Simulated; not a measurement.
Program: an electronic-structure code.

Input file:

```yaml
crystal:
  lattice:
    - [5.78468, 0.0, 0.0]
    - [-2.89234, 5.00968, 0.0]
    - [0.0, 0.0, 15.24479]
  atoms:
    - { symbol: W, position: [0.0, 0.0, 0.0655962] }
    - { symbol: C, position: [0.33335245, 0.16667527, 0.15343538] }
    - { symbol: W, position: [0.00025445, 0.00012928, 0.25299077] }
    - { symbol: C, position: [0.33339363, 0.16670022, 0.33667594] }
    - { symbol: W, position: [0.0, 0.5, 0.0655962] }
    - { symbol: C, position: [0.33348342, 0.66673263, 0.1519813] }
    - { symbol: W, position: [4.338e-05, 0.50001853, 0.25203905] }
    - { symbol: C, position: [0.33506938, 0.66757863, 0.32564257] }
    - { symbol: W, position: [0.5, 0.0, 0.0655962] }
    - { symbol: C, position: [0.83327653, 0.16653828, 0.15198216] }
    - { symbol: W, position: [0.49993374, 0.00011933, 0.25298993] }
    - { symbol: C, position: [0.83259383, 0.16501675, 0.325643] }
    - { symbol: W, position: [0.5, 0.5, 0.0655962] }
    - { symbol: C, position: [0.83329092, 0.66674747, 0.1519821] }
    - { symbol: W, position: [0.49994588, 0.49981218, 0.25298879] }
    - { symbol: C, position: [0.8325056, 0.66747899, 0.32564292] }
    - { symbol: C, position: [0.33343454, 0.16673726, 0.43590753] }
    - { symbol: F, position: [0.21187138, 0.29619846, 0.46965321] }
    - { symbol: F, position: [0.20400003, -0.08427853, 0.46966099] }
    - { symbol: F, position: [0.58447491, 0.28832813, 0.46964271] }
basis:
  ecutwfc: 420.0
kpoints:
  mp_grid: { grid: [3, 3, 1] }
hamiltonian:
  xc: pbe
  dispersion: d3bj
  pseudopotentials: { kind: paw, paw: { folder: soft_1 } }
scf:
  occupations: { method: gaussian, width: 0.15 }
  lower_state_search: "off"
  max_iter: 55
neb:
  images: 3
  f_tol: 0.05
  max_iterations: 8
  order_check: false
  constraints: [{ sites: [0, 4, 8, 12] }]
  final_atoms:
    - { symbol: W, position: [0.0, 0.0, 0.06559618] }
    - { symbol: C, position: [0.33420809, 0.16841457, 0.15233621] }
    - { symbol: W, position: [-0.00103131, 0.00104593, 0.25273545] }
    - { symbol: C, position: [0.32726746, 0.15450235, 0.32628933] }
    - { symbol: W, position: [-1.0e-08, 0.49999998, 0.06559618] }
    - { symbol: C, position: [0.33420648, 0.6657919, 0.15233621] }
    - { symbol: W, position: [-0.00104594, 0.49792275, 0.25273545] }
    - { symbol: C, position: [0.32723489, 0.67273253, 0.32628933] }
    - { symbol: W, position: [0.50000002, 0.0, 0.06559618] }
    - { symbol: C, position: [0.83333334, 0.16666666, 0.1508379] }
    - { symbol: W, position: [0.50207725, 0.00103131, 0.25273545] }
    - { symbol: C, position: [0.83333334, 0.16666666, 0.32718647] }
    - { symbol: W, position: [0.5, 0.49999999, 0.06559618] }
    - { symbol: C, position: [0.83158543, 0.6657935, 0.15233621] }
    - { symbol: W, position: [0.5, 0.49999999, 0.25568996] }
    - { symbol: C, position: [0.84549765, 0.67276509, 0.32628933] }
    - { symbol: C, position: [0.5, 0.49999999, 0.4461234] }
    - { symbol: F, position: [0.62464717, 0.75011097, 0.47446456] }
    - { symbol: F, position: [0.24988902, 0.37453618, 0.47446456] }
    - { symbol: F, position: [0.62546381, 0.37535282, 0.47446456] }
  optimiser: quickmin
```

Run as:

```bash
$ dft run input.yaml --threads 4 --pin off --max-ram 10240MiB --backend cpu --events-out ev --progress --plain --runs-dir out
```

**Question.** What does the program answer?

**Answer.** The program refused the input.

```
Error: YAML parse error: error: line 66 column 14: unknown variant `quickmin`, expected one of quadratic_models, fire, lbfgs
  --> <input>:66:14
   |
64 |     - { symbol: F, position: [0.24988902, 0.37453618, 0.47446456] }
65 |     - { symbol: F, position: [0.62546381, 0.37535282, 0.47446456] }
66 |   optimiser: quickmin
   |              ^ unknown variant `quickmin`, expected one of quadratic_models, fire, lbfgs
67 | checkpoint: { write: ck, compress: false, write_wavefunctions: false, write_ev…
```

Run time: the PBE-D3(BJ) path search behind this (20 atoms in its input) lasted 0.02 s of wall time on 4 threads of Arm Neoverse V2. The host was shared, and the program was a development build.
